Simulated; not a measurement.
**H interstitial in KTaO3**

Aim: make a H interstitial in a supercell of 40 atoms of KTaO3, relax it, and find its formation energy, moment and surroundings.

Method: DFT PBE, scalar-relativistic, plane waves, PAW.

4 further runs of the same task are left out: 4 set aside as unsound or not needed.

## 1. The structure to begin with

Symmetry: Pm-3m, No. 221, cubic system. The conventional cell has a = 4.024 Å, b = 4.024 Å, c = 4.024 Å, α = 90.00°, β = 90.00°, γ = 90.00°. Around K (site symmetry m-3m) lie 12 O at 2.85 Å. Around Ta (site symmetry m-3m) lie 6 O at 2.01 Å. O (site symmetry 4/mmm) is surrounded by 2 Ta at 2.01 Å and 4 K at 2.85 Å.

Coordinates:

```xyz
5
Lattice="4.0244 0.0000 0.0000 0.0000 4.0244 0.0000 0.0000 0.0000 4.0244" Properties=species:S:1:pos:R:3 pbc="T T T"
K     2.0122    2.0122    2.0122
Ta    0.0000    0.0000    0.0000
O     2.0122    0.0000    0.0000
O     0.0000    2.0122    0.0000
O     0.0000    0.0000    2.0122
```

It is the result of an earlier relaxation at this level (volume 13.04 Å³/atom; gap on the mesh: 2.16 eV).

The perfect supercell (rows 0 0 -2; 0 -2 0; -2 0 0 in vectors of this cell) was computed beforehand with the same settings: E(σ→0) = -105426.0117 eV for 40 atoms, gap 3.08 eV on its own mesh.

## 2. Setting up the defect

The extra atom is put at (0.750, 0.750, 0.000) of the supercell, the middle of a void of radius 2.01 Å. A small random displacement (spread 0.05 Å) lets the symmetry of the site break. Its neighbours are 2 K at 2.01 Å, 4 O at 2.01 Å.

## 3. Relaxation at the host's cell

input.yaml

```yaml
crystal:
  lattice:
    - [0.0, 0.0, -8.0487613472]
    - [0.0, -8.0487613472, 0.0]
    - [-8.0487613472, 0.0, 0.0]
  atoms:
    - { symbol: K, position: [0.25, 0.25, 0.25] }
    - { symbol: K, position: [0.75, 0.25, 0.25] }
    - { symbol: K, position: [0.25, 0.75, 0.25] }
    - { symbol: K, position: [0.7623889443, 0.7555957927, 0.2524714654], spin: 0.143 }
    - { symbol: K, position: [0.25, 0.25, 0.75] }
    - { symbol: K, position: [0.75, 0.25, 0.75] }
    - { symbol: K, position: [0.25, 0.75, 0.75] }
    - { symbol: K, position: [0.7557220407, 0.7382742313, 0.7534606879], spin: 0.143 }
    - { symbol: Ta, position: [0.5, 0.5, 0.5] }
    - { symbol: Ta, position: [1.0, 0.5, 0.5] }
    - { symbol: Ta, position: [0.5, 1.0, 0.5] }
    - { symbol: Ta, position: [1.0, 1.0, 0.5] }
    - { symbol: Ta, position: [0.5, 0.5, 1.0] }
    - { symbol: Ta, position: [1.0, 0.5, 1.0] }
    - { symbol: Ta, position: [0.5, 1.0, 1.0] }
    - { symbol: Ta, position: [1.0, 1.0, 1.0] }
    - { symbol: O, position: [0.0, 0.0, 0.25] }
    - { symbol: O, position: [0.5, 0.0, 0.25] }
    - { symbol: O, position: [0.0, 0.5, 0.25] }
    - { symbol: O, position: [0.5, 0.5, 0.25] }
    - { symbol: O, position: [0.0, 0.0, 0.75] }
    - { symbol: O, position: [0.5, 0.0, 0.75] }
    - { symbol: O, position: [0.0, 0.5, 0.75] }
    - { symbol: O, position: [0.5, 0.5, 0.75] }
    - { symbol: O, position: [0.0, 0.25, 0.5] }
    - { symbol: O, position: [0.5, 0.25, 0.5] }
    - { symbol: O, position: [0.0, 0.75, 0.5] }
    - { symbol: O, position: [0.5, 0.75, 0.5] }
    - { symbol: O, position: [0.0, 0.25, 1.0] }
    - { symbol: O, position: [0.5, 0.25, 1.0] }
    - { symbol: O, position: [0.0017037063, 0.7440962773, 1.0024419938], spin: 0.143 }
    - { symbol: O, position: [0.5016157938, 0.7483042643, 1.0027137453], spin: 0.143 }
    - { symbol: O, position: [0.25, 0.5, 0.5] }
    - { symbol: O, position: [0.75, 0.5, 0.5] }
    - { symbol: O, position: [0.25, 1.0, 0.5] }
    - { symbol: O, position: [0.75, 1.0, 0.5] }
    - { symbol: O, position: [0.25, 0.5, 1.0] }
    - { symbol: O, position: [0.7454346571, 0.5104499901, 0.9995345015], spin: 0.143 }
    - { symbol: O, position: [0.25, 1.0, 1.0] }
    - { symbol: O, position: [0.7444810125, 0.9999636866, 1.0028882795], spin: 0.143 }
    - { symbol: H, position: [0.7518009757, 0.750478847, 0.0095280647], spin: 0.143 }
  host:
    lattice:
      - [4.0243806736, 0.0, 0.0]
      - [0.0, 4.0243806736, 0.0]
      - [0.0, 0.0, 4.0243806736]
    atoms:
      - { symbol: K, position: [0.5, 0.5, 0.5] }
      - { symbol: Ta, position: [0.0, 0.0, 0.0] }
      - { symbol: O, position: [0.5, 0.0, 0.0] }
      - { symbol: O, position: [0.0, 0.5, 0.0] }
      - { symbol: O, position: [0.0, 0.0, 0.5] }
basis:
  ecutwfc: 420
  xc_grid: 2
kpoints:
  mp_grid: { grid: [2, 2, 2], shift: [0.5, 0.5, 0.5] }
hamiltonian:
  xc: pbe
scf:
  occupations: { method: gaussian, width: 0.01 }
output:
  forces: true
  stress: false
  eigenvalues: true
  populations: true
  charged_corrections: { defect_position: [0.75, 0.75, 0.0] }
  write_density: true
  write_potential: true
  elf: true
  volumetric_format: npy
magnetization:
  spin_polarized: true
relax:
  adjacent_minimum: "off"
  f_tol: 0.025
  max_steps: 60
```

On the command line:

```sh
> dft run input.yaml --threads 8 --pin off --max-ram 22528MiB --backend cpu --events-out ev --progress --plain --runs-dir out
```

Log, cut to the lines that bear on the results:

```text
Warning: RAYON_NUM_THREADS=8 ignored (pool sized by the plan → 8); use --threads N
[...]
Pseudopotentials: kind: paw
Pseudopotential: K, paw, valence charge 9, recommended cutoff 420 eV (normal), K.paw
Pseudopotential: Ta, paw, valence charge 13, recommended cutoff 420 eV (normal), Ta.paw
Pseudopotential: O, paw, valence charge 6, recommended cutoff 420 eV (normal), O.paw
Pseudopotential: H, paw, valence charge 1, recommended cutoff 420 eV (normal), H.paw
Functional definition: PBE
[...]
Crystal: 41 atoms, lattice volume = 521.419 Å³
Basis set: ecut = 420 eV, 10131 PW (Γ), exchange–correlation on 108×108×108 points (8 copies of the dense FFT grid, shifted against one another)
Bands: 203, of which v1, the nominal top of the filled ones, is band 161 counted from 1 (160 counted from 0)
Symmetry: 1 space group operations
Space group: P1 (ITA 1), of the structure as read, at distance tolerance 8.0e-5 Å
Magnetic group: BNS 1.1 (UNI 1), of the structure as read, at distance tolerance 8.0e-5 Å
k-points: 4 of 8 (time reversal used)
[...]
Starting moments: Σ|m| = 1.001 μB on 7 of 41 sites
[...]
SCF iter   1: F=—  HF=-105436.325944 eV  |F-HF|=—  |Δ(HF+E_count)|=         —  Δρ=3.17e-2 (↑3.17e-2 ↓2.97e-2)  dr2=1.91e1  dr2_m=1.31e-1  M=1.000 μB ∫|m|=1.053 μB  β_m=0.30  ethr=3.10e-3  ⟨swp⟩=5.6  Hψ=6515  notcnv=0  defer=92
[...]
spin=Collinear: Resta preconditioning applied to the charge; magnetization (m = ρ↑ − ρ↓) channel mixes plain (no charge-response kernel on spin).
[...]
relax step   1: F+E_penalty+E_count = -105438.09446235 eV  Δ(F+E_penalty+E_count) = +0.000e0 eV  max|allowed force component| = 1.351e0 eV/Å  Δτ_max = 0.0000 Å  (11 SCF iters, dr2 threshold 1.56e-5 eV, accepted)
[...]
relax step   2: F+E_penalty+E_count = -105438.43794599 eV  Δ(F+E_penalty+E_count) = -3.435e-1 eV  max|allowed force component| = 3.872e-1 eV/Å  Δτ_max = 0.1992 Å  (6 SCF iters, dr2 threshold 1.00e-4 eV, accepted)
SCF iter   1: F=—  HF=-105438.472515 eV  |F-HF|=—  |Δ(HF+E_count)|=         —  Δρ=1.26e-3 (↑1.26e-3 ↓9.29e-4)  dr2=2.21e-2  dr2_m=2.32e-3  M=1.000 μB ∫|m|=1.045 μB  β_m=0.65  ethr=1.55e-4  ⟨swp⟩=3.0  Hψ=2476  notcnv=0  defer=292
[...]
spin=Collinear: Resta preconditioning applied to the charge; magnetization (m = ρ↑ − ρ↓) channel mixes plain (no charge-response kernel on spin).
```

## 4. The output, continued: H interstitial, charge +0, atoms relaxed at the host's cell

Output, continued, cut to the lines that bear on the results:

```text
SCF iter   2: F=—  HF=-105438.474669 eV  |F-HF|=—  |Δ(HF+E_count)|=   2.15e-3  Δρ=5.06e-4 (↑5.06e-4 ↓3.88e-4)  dr2=2.61e-3  dr2_m=4.03e-4  M=1.000 μB ∫|m|=1.044 μB  β_m=0.57  ethr=6.89e-6  ⟨swp⟩=2.0  Hψ=2692  notcnv=0  defer=292
[...]
relax step   3: F+E_penalty+E_count = -105438.47542649 eV  Δ(F+E_penalty+E_count) = -3.748e-2 eV  max|allowed force component| = 1.436e-1 eV/Å  Δτ_max = 0.0378 Å  (6 SCF iters, dr2 threshold 9.37e-6 eV, accepted)
[...]
relax step   4: F+E_penalty+E_count = -105438.48429119 eV  Δ(F+E_penalty+E_count) = -8.865e-3 eV  max|allowed force component| = 6.903e-3 eV/Å  Δτ_max = 0.0321 Å  (7 SCF iters, dr2 threshold 1.69e-6 eV, accepted)
[...]
relax step   5: F+E_penalty+E_count = -105438.48429134 eV  Δ(F+E_penalty+E_count) = -1.473e-7 eV  max|allowed force component| = 6.887e-3 eV/Å  Δτ_max = 0.0000 Å  (3 SCF iters, accepted)
SCF converged after 3 iterations
Magnetization: 1.0000 μB (161.0000 up, 160.0000 down)
Absolute magnetization: 1.0445 μB (∫|ρ↑−ρ↓|, with the PAW one-centre terms)
Spin contamination: 0.0031 ħ² per cell (⟨S²⟩ above its minimum at these occupations)
[...]
Free energy (F): -105438.484291 eV
[...]
E sigma→0 (E₀):  -105438.484291 eV
Fermi energy:    10.795535 eV
[...]
--- Forces (eV/Å), atoms counted from 1 ---
  atom   1  K     -0.00222405    -0.00018391     0.00016878
  atom   2  K      0.00071039     0.00065221     0.00029258
  atom   3  K      0.00032659    -0.00070899     0.00061882
  atom   4  K     -0.00551195     0.00043012     0.00048111
  atom   5  K      0.00171893     0.00046381     0.00070224
  atom   6  K     -0.00112110    -0.00025977     0.00001303
  atom   7  K     -0.00042561    -0.00098318     0.00021500
  atom   8  K      0.00688937    -0.00128065    -0.00011159
[...]
--- Band table (eV; the first three rows and the last of 8) ---
[...]
```

[end of part 1 of 2]

Cost: 4 of the runs behind this took 1.2 s to 3 min of wall time each, on 8 threads of Arm Neoverse V2 or Intel Xeon at 2.5 GHz (Skylake/Cascade Lake). Of these: PBE single point (40 atoms), 1.2 s; PBE phonon run, 15 s; PBE relaxation (41 atoms), 3 min. Each time covers all that its run computed. The machines were shared, so the times are rough. The program was a development build.
